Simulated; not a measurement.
# B4C: one candidate of a structure search

The task: take a trial cell of B4C to zero force and stress.

Method: DFT PBE, scalar-relativistic, plane waves, PAW.

## Step 1: The system as given

It takes space group Im-3m (No. 229, cubic). Conventional cell: a = 4.405 Å, b = 4.405 Å, c = 4.405 Å, α = 90.00°, β = 90.00°, γ = 90.00°. Around B (site symmetry -3m) lie 2 C at 1.91 Å. Around C (site symmetry m-3m) lie 8 B at 1.91 Å.

As a file:

```
CELL_PARAMETERS angstrom
-2.20225 2.20225 2.20225
2.20225 -2.20225 2.20225
2.20225 2.20225 -2.20225
ATOMIC_POSITIONS crystal
B 0.00000 0.00000 0.50000
B 0.00000 0.50000 0.00000
B 0.50000 0.00000 0.00000
B 0.50000 0.50000 0.50000
C 0.00000 0.00000 0.00000
```

Recipe of the guess: species swapped into a database cell of MnGa4 (Im-3m, No. 229), with C on the Mn sites and B on the Ga sites. The dimensions are guesses.

## Step 2: A first look at the guess

The input, input.yaml:

```yaml
crystal:
  lattice:
    - [-2.2022512, 2.2022512, 2.2022512]
    - [2.2022512, -2.2022512, 2.2022512]
    - [2.2022512, 2.2022512, -2.2022512]
  atoms:
    - { symbol: B, position: [0.0, 0.0, 0.5] }
    - { symbol: B, position: [0.0, 0.5, 0.0] }
    - { symbol: B, position: [0.5, 0.0, 0.0] }
    - { symbol: B, position: [0.5, 0.5, 0.5] }
    - { symbol: C, position: [0.0, 0.0, 0.0] }
basis:
  ecutwfc: 420
kpoints:
  mp_grid: { grid: [6, 6, 6] }
hamiltonian:
  xc: pbe
scf:
  occupations: { method: gaussian, width: 0.1 }
  lower_state_search: "off"
output:
  forces: true
  stress: true
  eigenvalues: true
```

Started as:

```bash
$ dft run input.yaml --threads 1 --pin off --max-ram 2560MiB --backend cpu --events-out ev --progress --plain --runs-dir out
```

What it wrote (excerpt; [...] marks lines left out):

```text
Warning: RAYON_NUM_THREADS=1 ignored (pool sized by the plan → 1); use --threads N
[...]
Pseudopotentials: kind: paw
Pseudopotential: B, paw, valence charge 3, recommended cutoff 420 eV (normal), B.paw
Pseudopotential: C, paw, valence charge 4, recommended cutoff 420 eV (normal), C.paw
Functional definition: PBE
[...]
Crystal: 5 atoms, lattice volume = 42.723 Å³
Basis set: ecut = 420 eV, 887 PW (Γ), exchange–correlation on 54×54×54 points (8 copies of the dense FFT grid, shifted against one another)
Bands: 13, of which v1, the nominal top of the filled ones, is band 8 counted from 1 (7 counted from 0)
Symmetry: 48 space group operations
Space group: Im-3m (ITA 229), of the structure as read, at distance tolerance 3.5e-5 Å
k-points: 16 of 216
[...]
SCF iter   1: F=—  HF=-865.653505 eV  |F-HF|=—  |Δ(HF+E_count)|=         —  Δρ=1.31e-2  dr2=9.33e-2  ethr=1.77e-3  ⟨swp⟩=3.9  Hψ=1020  notcnv=0
[...]
SCF iter   6: F=-865.632235 eV  HF=-865.632235 eV  |F-HF|=1.06e-9  |Δ(HF+E_count)|=   1.68e-8  Δρ=3.67e-6  dr2=5.64e-9  ethr=6.25e-10  ⟨swp⟩=6.2  Hψ=909  notcnv=0
[...]
SCF converged after 6 iterations
Free energy (F): -865.632235 eV
[...]
E sigma→0 (E₀):  -865.629247 eV
Entropy (-TS):   -0.005976 eV (-1.195 meV/atom)
Fermi energy:    8.418722 eV
[...]
--- Forces (eV/Å), atoms counted from 1 ---
  atom   1  B      0.00000000     0.00000000    -0.00000000
  atom   2  B      0.00000000    -0.00000000     0.00000000
  atom   3  B      0.00000000    -0.00000000    -0.00000000
  atom   4  B     -0.00000000     0.00000000     0.00000000
  atom   5  C     -0.00000000     0.00000000     0.00000000
[...]
--- Stress (GPa, compression-positive) ---
      -43.421845      -0.000000      -0.000000
        0.000000     -43.421845       0.000000
       -0.000000       0.000000     -43.421845
  P = ⅓ Tr σ = -43.4218 GPa (-434.218 kbar)
--- Band table (eV; the first three rows and the last of 16) ---
  k-point 0: bands = ["-7.9534", "1.2179", "1.2179", "1.2179", "4.2422", "6.2002", "6.2002", "6.2002", "7.2852", "7.2852", "7.2852", "14.5421", "14.5421"]
[...]
```

Run time: 0.44 s. Hardware: 1 thread of AMD EPYC 9R45 (Zen 5), shared host; peak memory 0.31 GiB.

Read-out: pressure -43.4 GPa, largest force 0.00 eV/Å, gap on this mesh none (metal). A cheap, loose relaxation comes first.

## Step 3: Spin check on a coarse mesh

input.yaml, as its differences from that of step 2:

```diff
@@ -10,3 +10,3 @@
     - { symbol: B, position: [0.5, 0.5, 0.5] }
-    - { symbol: C, position: [0.0, 0.0, 0.0] }
+    - { symbol: C, position: [0.0, 0.0, 0.0], spin: 1.0 }
 basis:
@@ -24 +24,4 @@
   eigenvalues: true
+  populations: true
+magnetization:
+  spin_polarized: true
```

Started as:

```bash
$ dft run input.yaml --threads 1 --pin off --max-ram 2560MiB --backend cpu --events-out ev --progress --plain --runs-dir out
```

What it wrote (excerpt; [...] marks lines left out):

```text
[...]
SCF converged after 14 iterations
Magnetization: -0.0000 μB (8.0000 up, 8.0000 down)
Absolute magnetization: 0.0000 μB (∫|ρ↑−ρ↓|, with the PAW one-centre terms)
Spin contamination: 0.0000 ħ² per cell (⟨S²⟩ above its minimum at these occupations)
Per-site moments (μB) at R_I (Å): [(2.1321543418452855e-8, 0.7867222624448404), (2.132154341480746e-8, 0.7867222624448404), (2.132154342103201e-8, 0.7867222624448404), (2.1321543379938647e-8, 0.7867222624448404), (-1.7888729195580813e-7, 0.7867222624448404)]
Free energy (F): -865.632235 eV
[...]
E sigma→0 (E₀):  -865.629247 eV
Entropy (-TS):   -0.005976 eV (-1.195 meV/atom)
Fermi energy:    8.418718 eV
[...]
--- Forces (eV/Å), atoms counted from 1 ---
  atom   1  B      0.00000000     0.00000000    -0.00000000
  atom   2  B      0.00000000    -0.00000000     0.00000000
  atom   3  B      0.00000000    -0.00000000     0.00000000
  atom   4  B      0.00000000    -0.00000000    -0.00000000
  atom   5  C     -0.00000000     0.00000000    -0.00000000
[...]
--- Stress (GPa, compression-positive) ---
      -43.421856       0.000000       0.000000
       -0.000000     -43.421856       0.000000
       -0.000000      -0.000000     -43.421856
  P = ⅓ Tr σ = -43.4219 GPa (-434.219 kbar)
--- Band table (eV; the first three rows and the last of 32) ---
  k-point 0 ↑: bands = ["-7.9535", "1.2179", "1.2179", "1.2179", "4.2422", "6.2002", "6.2002", "6.2002", "7.2852", "7.2852", "7.2852", "14.5421", "14.5421", "14.5421"]
[...]
--- Löwdin populations: 5 sites ---
  site symbol       q [e]    m [muB]
     0      B      2.9429    -0.0000
     1      B      2.9429    -0.0000
     2      B      2.9429    -0.0000
     3      B      2.9429    -0.0000
     4      C      4.1528    -0.0000
  spilling = 0.004714 (of n_electrons = 16.000000)
```

Wall time 1.1 s (1 thread of AMD EPYC 9R45 (Zen 5), shared host); peak memory 0.32 GiB.

Site by site:

| atom | Löwdin electrons |
| --- | --- |
| B1 | 2.94 |
| B2 | 2.94 |
| B3 | 2.94 |
| B4 | 2.94 |
| C5 | 4.15 |

The same cell is solved with trial moments on C. The largest site moment that stays is 0.00 μB and the cell's total 0.00 μB. The workflow keeps spin only above 0.25 μB on a site, so the next run goes without spin.

## Step 4: Rough relaxation on the coarse mesh

input.yaml, as its differences from that of step 3:

```diff
@@ -10,3 +10,3 @@
     - { symbol: B, position: [0.5, 0.5, 0.5] }
-    - { symbol: C, position: [0.0, 0.0, 0.0], spin: 1.0 }
+    - { symbol: C, position: [0.0, 0.0, 0.0] }
 basis:
@@ -24,4 +24,6 @@
   eigenvalues: true
-  populations: true
-magnetization:
-  spin_polarized: true
+relax:
+  adjacent_minimum: "off"
+  f_tol: 0.04
+  max_steps: 70
+  cell: { stress_tol: 0.4 }
```

Started as:

```bash
$ dft run input.yaml --threads 1 --pin off --max-ram 2560MiB --backend cpu --events-out ev --progress --plain --runs-dir out
```

What it wrote:

```text
Warning: RAYON_NUM_THREADS=1 ignored (pool sized by the plan → 1); use --threads N
Engine: dft, x86_64-unknown-linux-gnu
[... 4 set-up lines as earlier in the session ...]
  parameter kappa = 0.804
  parameter beta = 0.06672455060314922
  exchange = pbe_x(kappa = kappa, mu = beta*pi^2/3)
  correlation = pbe_c(beta = beta)
Crystal: 5 atoms, lattice volume = 42.723 Å³
Basis set: ecut = 420 eV, 887 PW (Γ), exchange–correlation on 54×54×54 points (8 copies of the dense FFT grid, shifted against one another)
Bands: 13, of which v1, the nominal top of the filled ones, is band 8 counted from 1 (7 counted from 0)
[... 2 set-up lines as earlier in the session ...]
k-points: 16 of 216
Non-local potential: B, projectors of the file, l = 0: 2, l = 1: 2, l = 2: 1
Non-local potential: C, projectors of the file, l = 0: 2, l = 1: 2, l = 2: 1
PAW form: soft (Blöchl's): semilocal exchange-correlation on the pseudo side does not see the compensation charge
PAW one-centre angular grid: B, 110 points (default); XC on 64 Gauss nodes
PAW one-centre angular grid: C, 110 points (default); XC on 64 Gauss nodes
Initial density: superposition of atomic densities (neutral atoms: chi_scale 0, normalization atom), corrected by the library's trained network
Initial wavefunctions: pseudopotential atomic-orbital guess
Functional: x = pbe(κ = 0.804, μ = 0.2195149727645171), c = pbe(β = 0.06672455060314922)
SCF iter   1: F=—  HF=-865.653505 eV  |F-HF|=—  |Δ(HF+E_count)|=         —  Δρ=1.31e-2  dr2=9.33e-2  ethr=1.77e-3  ⟨swp⟩=3.9  Hψ=1020  notcnv=0
preconditioner: auto → Kerker (q_TF=auto, 2.316 Å⁻¹)  [metal: Δε(μ)=0.067 eV  Ē_g=9.801 eV  σ=0.100 eV  W_gap=0.36  n_scr=12 (ndim 8)  ℏωp=22.7 eV  f_vac=0.000  D(μ)=1.32/eV (n_scr^D=12)]
SCF iter   2: F=—  HF=-865.632593 eV  |F-HF|=—  |Δ(HF+E_count)|=   2.09e-2  Δρ=3.12e-3  dr2=4.17e-3  ethr=5.83e-4  ⟨swp⟩=1.8  Hψ=379  notcnv=0  defer=3
SCF iter   3: F=—  HF=-865.632156 eV  |F-HF|=—  |Δ(HF+E_count)|=   4.38e-4  Δρ=1.26e-3  dr2=4.56e-4  ethr=2.60e-5  ⟨swp⟩=2.2  Hψ=273  notcnv=0  defer=3
SCF iter   4: F=—  HF=-865.632235 eV  |F-HF|=—  |Δ(HF+E_count)|=   7.96e-5  Δρ=1.11e-4  dr2=6.80e-6  ethr=2.85e-6  ⟨swp⟩=2.1  Hψ=330  notcnv=0  defer=3
SCF iter   5: F=—  HF=-865.632235 eV  |F-HF|=—  |Δ(HF+E_count)|=   6.20e-8  Δρ=3.63e-5  dr2=4.43e-7  ethr=4.25e-8  ⟨swp⟩=2.4  Hψ=318  notcnv=0  defer=3
SCF iter   6: F=-865.632235 eV  HF=-865.632235 eV  |F-HF|=1.06e-9  |Δ(HF+E_count)|=   1.68e-8  Δρ=3.67e-6  dr2=5.64e-9  ethr=6.25e-10  ⟨swp⟩=6.2  Hψ=909  notcnv=0
SCF 1 converged in 6 iterations: F = -865.632235 eV  dr2 = 5.64e-9
relax step   1: F+E_penalty+E_count = -865.63223523 eV  Δ(F+E_penalty+E_count) = +0.000e0 eV  max|allowed force component| = 7.691e-31 eV/Å  Δτ_max = 0.0000 Å  P = -43.422 GPa  Ω = 42.723 Å³  (6 SCF iters, dr2 threshold 1.00e-7 eV, accepted)
Crystal: 5 atoms, lattice volume = 36.774 Å³
Basis set: ecut = 420 eV, 683 PW (Γ), exchange–correlation on 54×54×54 points (8 copies of the dense FFT grid, shifted against one another)
Initial density: handed on by an earlier stage of this run
Initial wavefunctions: those handed on with the density
iter 1 solved again at ethr=3.80e-4 eV; its pass at ethr=3.10e-3 eV (dr2=6.08e-2 eV) is discarded
SCF iter   1: F=—  HF=-867.064629 eV  |F-HF|=—  |Δ(HF+E_count)|=         —  Δρ=1.22e-2  dr2=6.22e-2  ethr=3.80e-4  ⟨swp⟩=1.0  Hψ=1564  notcnv=0
preconditioner: auto → none  [insulator: Δε(μ)=0.124 eV  Ē_g=11.053 eV  σ=0.100 eV  W_gap=0.56  n_scr=12 (ndim 8)  ℏωp=24.5 eV  f_vac=0.000  D(μ)=1.02/eV (n_scr^D=12)  ε∞_Penn≈5.9]
SCF iter   2: F=—  HF=-867.051013 eV  |F-HF|=—  |Δ(HF+E_count)|=   1.36e-2  Δρ=5.70e-3  dr2=1.28e-2  ethr=3.80e-4  ⟨swp⟩=2.1  Hψ=392  notcnv=0
SCF iter   3: F=—  HF=-867.047998 eV  |F-HF|=—  |Δ(HF+E_count)|=   3.02e-3  Δρ=2.32e-3  dr2=1.55e-3  ethr=8.00e-5  ⟨swp⟩=2.0  Hψ=307  notcnv=0
SCF iter   4: F=—  HF=-867.047864 eV  |F-HF|=—  |Δ(HF+E_count)|=   1.34e-4  Δρ=7.10e-4  dr2=1.43e-4  ethr=9.71e-6  ⟨swp⟩=1.8  Hψ=302  notcnv=0
SCF iter   5: F=—  HF=-867.047862 eV  |F-HF|=—  |Δ(HF+E_count)|=   2.02e-6  Δρ=9.39e-5  dr2=2.33e-6  ethr=8.96e-7  ⟨swp⟩=2.2  Hψ=328  notcnv=0
SCF iter   6: F=-867.047862 eV  HF=-867.047862 eV  |F-HF|=2.02e-9  |Δ(HF+E_count)|=   3.74e-7  Δρ=7.75e-6  dr2=1.52e-8  ethr=3.12e-9  ⟨swp⟩=5.5  Hψ=1023  notcnv=0
SCF 2 converged in 6 iterations: F = -867.047862 eV  dr2 = 1.52e-8
relax step   2: F+E_penalty+E_count = -867.04786232 eV  Δ(F+E_penalty+E_count) = -1.416e0 eV  max|allowed force component| = 1.808e-30 eV/Å  Δτ_max = 0.0000 Å  P = -30.509 GPa  Ω = 36.774 Å³  energy of the carried Pulay correction = +1.202e-2 eV  (6 SCF iters, dr2 threshold 5.00e-7 eV, accepted)
Crystal: 5 atoms, lattice volume = 31.405 Å³
Basis set: ecut = 420 eV, 627 PW (Γ), exchange–correlation on 54×54×54 points (8 copies of the dense FFT grid, shifted against one another)
iter 1 solved again at ethr=6.87e-4 eV; its pass at ethr=3.10e-3 eV (dr2=1.10e-1 eV) is discarded
SCF iter   1: F=—  HF=-867.661284 eV  |F-HF|=—  |Δ(HF+E_count)|=         —  Δρ=1.74e-2  dr2=1.11e-1  ethr=6.87e-4  ⟨swp⟩=1.0  Hψ=1685  notcnv=0
preconditioner: auto → Kerker (q_TF=auto, 2.438 Å⁻¹)  [metal: Δε(μ)=0.030 eV  Ē_g=12.544 eV  σ=0.100 eV  W_gap=0.17  n_scr=12 (ndim 8)  ℏωp=26.5 eV  f_vac=0.000  D(μ)=0.72/eV (n_scr^D=0)]
SCF iter   2: F=—  HF=-867.635184 eV  |F-HF|=—  |Δ(HF+E_count)|=   2.61e-2  Δρ=8.43e-3  dr2=2.51e-2  ethr=6.87e-4  ⟨swp⟩=2.5  Hψ=309  notcnv=0
SCF iter   3: F=—  HF=-867.627722 eV  |F-HF|=—  |Δ(HF+E_count)|=   7.46e-3  Δρ=2.28e-3  dr2=1.66e-3  ethr=1.57e-4  ⟨swp⟩=2.1  Hψ=312  notcnv=0
SCF iter   4: F=—  HF=-867.627469 eV  |F-HF|=—  |Δ(HF+E_count)|=   2.52e-4  Δρ=3.22e-4  dr2=2.21e-5  ethr=1.04e-5  ⟨swp⟩=2.1  Hψ=326  notcnv=0
SCF iter   5: F=—  HF=-867.627478 eV  |F-HF|=—  |Δ(HF+E_count)|=   8.33e-6  Δρ=4.32e-5  dr2=2.52e-7  ethr=3.12e-9  ⟨swp⟩=4.4  Hψ=1167  notcnv=0
SCF iter   6: F=-867.627478 eV  HF=-867.627478 eV  |F-HF|=2.69e-9  |Δ(HF+E_count)|=   2.82e-7  Δρ=4.22e-6  dr2=4.80e-9  ethr=1.57e-9  ⟨swp⟩=2.1  Hψ=715  notcnv=0
SCF 3 converged in 6 iterations: F = -867.627478 eV  dr2 = 4.80e-9
relax step   3: F+E_penalty+E_count = -867.62747804 eV  Δ(F+E_penalty+E_count) = -5.796e-1 eV  max|allowed force component| = 1.091e-30 eV/Å  Δτ_max = 0.0000 Å  P = +1.029 GPa  Ω = 31.405 Å³  energy of the carried Pulay correction = +2.453e-2 eV  (6 SCF iters, dr2 threshold 5.00e-7 eV, accepted)
Crystal: 5 atoms, lattice volume = 31.529 Å³
iter 1 solved again at ethr=6.74e-7 eV; its pass at ethr=3.10e-3 eV (dr2=1.08e-4 eV) is discarded
SCF iter   1: F=—  HF=-867.627597 eV  |F-HF|=—  |Δ(HF+E_count)|=         —  Δρ=5.06e-4  dr2=9.84e-5  ethr=6.74e-7  ⟨swp⟩=1.0  Hψ=1290  notcnv=0
preconditioner: auto → Kerker (q_TF=auto, 2.437 Å⁻¹)  [metal: Δε(μ)=0.040 eV  Ē_g=12.485 eV  σ=0.100 eV  W_gap=0.22  n_scr=12 (ndim 8)  ℏωp=26.5 eV  f_vac=0.000  D(μ)=0.65/eV (n_scr^D=0)]
SCF iter   2: F=—  HF=-867.627573 eV  |F-HF|=—  |Δ(HF+E_count)|=   2.34e-5  Δρ=2.43e-4  dr2=2.21e-5  ethr=6.15e-7  ⟨swp⟩=1.7  Hψ=274  notcnv=0
SCF iter   3: F=—  HF=-867.627567 eV  |F-HF|=—  |Δ(HF+E_count)|=   6.26e-6  Δρ=6.76e-5  dr2=1.46e-6  ethr=1.38e-7  ⟨swp⟩=2.2  Hψ=313  notcnv=0
SCF iter   4: F=-867.627567 eV  HF=-867.627567 eV  |F-HF|=6.86e-9  |Δ(HF+E_count)|=   2.06e-7  Δρ=9.20e-6  dr2=1.87e-8  ethr=3.12e-9  ⟨swp⟩=5.0  Hψ=996  notcnv=0
SCF 4 converged in 4 iterations: F = -867.627567 eV  dr2 = 1.87e-8
relax step   4: F+E_penalty+E_count = -867.62756666 eV  Δ(F+E_penalty+E_count) = -8.862e-5 eV  max|allowed force component| = 6.081e-31 eV/Å  Δτ_max = 0.0000 Å  P = +0.004 GPa  Ω = 31.529 Å³  energy of the carried Pulay correction = +2.422e-2 eV  (4 SCF iters, dr2 threshold 5.00e-7 eV, accepted)
Basis set: ecut = 420 eV, 627 PW (Γ), exchange–correlation on 48×48×48 points (8 copies of the dense FFT grid, shifted against one another)
Initial wavefunctions: pseudopotential atomic-orbital guess (no wavefunctions were taken with the density)
iter 1 solved again at ethr=1.13e-7 eV; its pass at ethr=3.10e-3 eV (dr2=1.80e-5 eV) is discarded
SCF iter   1: F=—  HF=-867.619227 eV  |F-HF|=—  |Δ(HF+E_count)|=         —  Δρ=5.66e-4  dr2=1.16e-5  ethr=1.13e-7  ⟨swp⟩=3.1  Hψ=1687  notcnv=0
preconditioner: auto → Kerker (q_TF=auto, 2.437 Å⁻¹)  [metal: Δε(μ)=0.040 eV  Ē_g=12.486 eV  σ=0.100 eV  W_gap=0.21  n_scr=12 (ndim 8)  ℏωp=26.5 eV  f_vac=0.000  D(μ)=0.65/eV (n_scr^D=0)]
SCF iter   2: F=—  HF=-867.619278 eV  |F-HF|=—  |Δ(HF+E_count)|=   5.14e-5  Δρ=3.02e-4  dr2=3.06e-6  ethr=7.23e-8  ⟨swp⟩=1.8  Hψ=301  notcnv=0
SCF iter   3: F=—  HF=-867.619291 eV  |F-HF|=—  |Δ(HF+E_count)|=   1.30e-5  Δρ=1.52e-5  dr2=1.06e-8  ethr=1.91e-8  ⟨swp⟩=2.1  Hψ=340  notcnv=0
SCF iter   4: F=-867.619291 eV  HF=-867.619291 eV  |F-HF|=5.18e-11  |Δ(HF+E_count)|=   2.56e-8  Δρ=2.08e-6  dr2=5.97e-10  ethr=2.00e-11  ⟨swp⟩=4.8  Hψ=798  notcnv=0
SCF 5 converged in 4 iterations: F = -867.619291 eV  dr2 = 5.97e-10
relax step   5: F+E_penalty+E_count = -867.61929132 eV  Δ(F+E_penalty+E_count) = +8.275e-3 eV  max|allowed force component| = 4.914e-31 eV/Å  Δτ_max = 0.0000 Å  P = -0.391 GPa  Ω = 31.529 Å³  stress off target by 3.91e-1 GPa  SCF on the basis re-selected at this cell (its energy is not comparable with the rows above)  (4 SCF iters)
basis re-selected at this cell: Δ(F+E_penalty+E_count) = +8.275e-3 eV, ΔP = -0.395 GPa vs the last step (what re-selecting the basis moved, of the pressure what is left beyond the Pulay correction that the steps carried, after the strain that the cell walked since its last selection, with what the two solves' SCF thresholds leave and, on support functions, any second-order correction that the steps lacked; it is no measure of the basis error at this ecutwfc). The dense FFT grid was sized anew with the basis: this SCF ran on 24×24×24 points, the steps before it on 27×27×27, so part of this shift can come from that change (see relax.cell in the input reference). This SCF's stress stands 3.91e-1 GPa from its target on what of the cell is left free (relax.cell.stress_tol is 4.00e-1 GPa) and its largest allowed force component is 4.91e-31 eV/Å (relax.f_tol is 4.00e-2 eV/Å): within both
SCF converged after 4 iterations
Free energy (F): -867.619291 eV
Harris-Foulkes:  -867.619291 eV  (|F-HF|=5.18e-11)
Internal energy: -867.616043 eV  (E = F + TS)
E sigma→0 (E₀):  -867.617667 eV
Entropy (-TS):   -0.003248 eV (-0.650 meV/atom)
Fermi energy:    12.919648 eV
--- Per-component energies (eV) ---
  E_band       = 70.851703
  E_kinetic    = 286.119328
  E_local      = -124.523069  (includes V_loc(G=0)·N_el)
  E_nonlocal   = 71.287089
  E_hartree    = 33.773817
  E_xc         = -177.099352
  E_vxc        = -213.170914  (∫ρ·V_xc dr)
  E_paw        = -412.689154  (= ΣΔE_a)
  E_vpaw       = -16.408175  (= ΣTr[D̂ρ^β])
  E_aug_tail   = -0.000002  (compensation charges beyond the density's cutoff)
  E_ewald      = -544.484700
  E_smearing   = -0.003248  (= −TS)
  E_closure    = -0.000000  (closes the sum)
  Σ components = -867.619291   (vs F -867.619291, Δ=0.00e0)
--- Forces (eV/Å), atoms counted from 1 ---
  atom   1  B      0.00000000    -0.00000000     0.00000000
  atom   2  B      0.00000000    -0.00000000     0.00000000
  atom   3  B      0.00000000    -0.00000000     0.00000000
  atom   4  B      0.00000000    -0.00000000    -0.00000000
  atom   5  C      0.00000000    -0.00000000     0.00000000
  max |Σ_I F_I| component: 2.54e-30 eV/Å
--- Stress (GPa, compression-positive) ---
       -0.391302       0.000000       0.000000
        0.000000      -0.391302      -0.000000
       -0.000000      -0.000000      -0.391302
  P = ⅓ Tr σ = -0.3913 GPa (-3.913 kbar)
--- Band table (eV; the first three rows and the last of 16) ---
  k-point 0: bands = ["-6.9412", "3.2171", "3.2171", "3.2171", "8.7778", "9.4010", "9.4010", "9.4010", "12.7998", "12.7998", "12.7998", "18.4384", "18.4384"]
  k-point 1: bands = ["-6.6078", "1.9739", "3.0949", "3.2508", "7.8065", "8.6932", "9.4120", "10.0899", "13.4433", "14.1058", "14.1377", "18.4844", "19.5208"]
  k-point 2: bands = ["-5.7144", "-0.1899", "2.8703", "3.2725", "6.1341", "7.8317", "9.9433", "12.3101", "15.0771", "15.2427", "15.8615", "16.5345", "18.2234"]
  k-point 15: bands = ["-4.1832", "1.4616", "1.4616", "1.4616", "3.7837", "3.7837", "12.9587", "12.9587", "12.9587", "17.0673", "17.0673", "17.0673", "23.4267"]
--- Relaxed structure (4 steps of the walk, 4 accepted, 1 SCFs on fresh bases) ---
  F+E_penalty+E_count = -867.61929132 eV   max|allowed force component| = 4.914e-31 eV/Å   (the final SCF, on the basis selected at the relaxed cell)
  cell:  # Å, volume = 31.5286 Å³
    - [-1.9901297692041031, 1.9901297692041031, 1.9901297692041031]
    - [1.9901297692041031, -1.9901297692041031, 1.9901297692041031]
    - [1.9901297692041031, 1.9901297692041031, -1.9901297692041031]
  atoms:
    - { symbol: B, position: [0.0, 0.0, 0.5] }
    - { symbol: B, position: [0.0, 0.5, 0.0] }
    - { symbol: B, position: [0.5, 0.0, 0.0] }
    - { symbol: B, position: [0.5, 0.5, 0.5] }
    - { symbol: C, position: [-9.838437992158443e-36, 6.650055309514156e-35, 6.540739331823513e-35] }
```

Wall time 1.8 s (1 thread of AMD EPYC 9R45 (Zen 5), shared host); peak memory 0.33 GiB.

The steps of the relaxation:

```
step  energy from step 1 (eV/cell)  largest force component (eV/Å)  pressure (GPa)  volume (Å³)
   1                        0.0000                          0.0000          -43.42        42.72
   2                       -1.4156                          0.0000          -30.51        36.77
   3                       -1.9952                          0.0000            1.03        31.41
   4                       -1.9953                          0.0000            0.00        31.53
   5                       -1.9871                          0.0000           -0.39        31.53
```

Step 1 is the start. Step 5 repeats the geometry before it on a plane-wave basis chosen anew for that cell, so its energy need not be comparable with the rows above.

Lengths and angles in the start's conventional setting:

|  | before | after | change |
| --- | --- | --- | --- |
| a (Å) | 4.405 | 3.980 | -9.6 % |
| b (Å) | 4.405 | 3.980 | -9.6 % |
| c (Å) | 4.405 | 3.980 | -9.6 % |
| volume (Å³/atom) | 8.54 | 6.31 | -26.2 % |
| shortest distance (Å) | 1.907 | 1.724 | -9.6 % |
| space group (0.01 Å) | Im-3m | Im-3m | same |

The run keeps the 48 symmetry operations of the start, so it could not have lowered the symmetry.

(Part 1 of 2 ends here.)
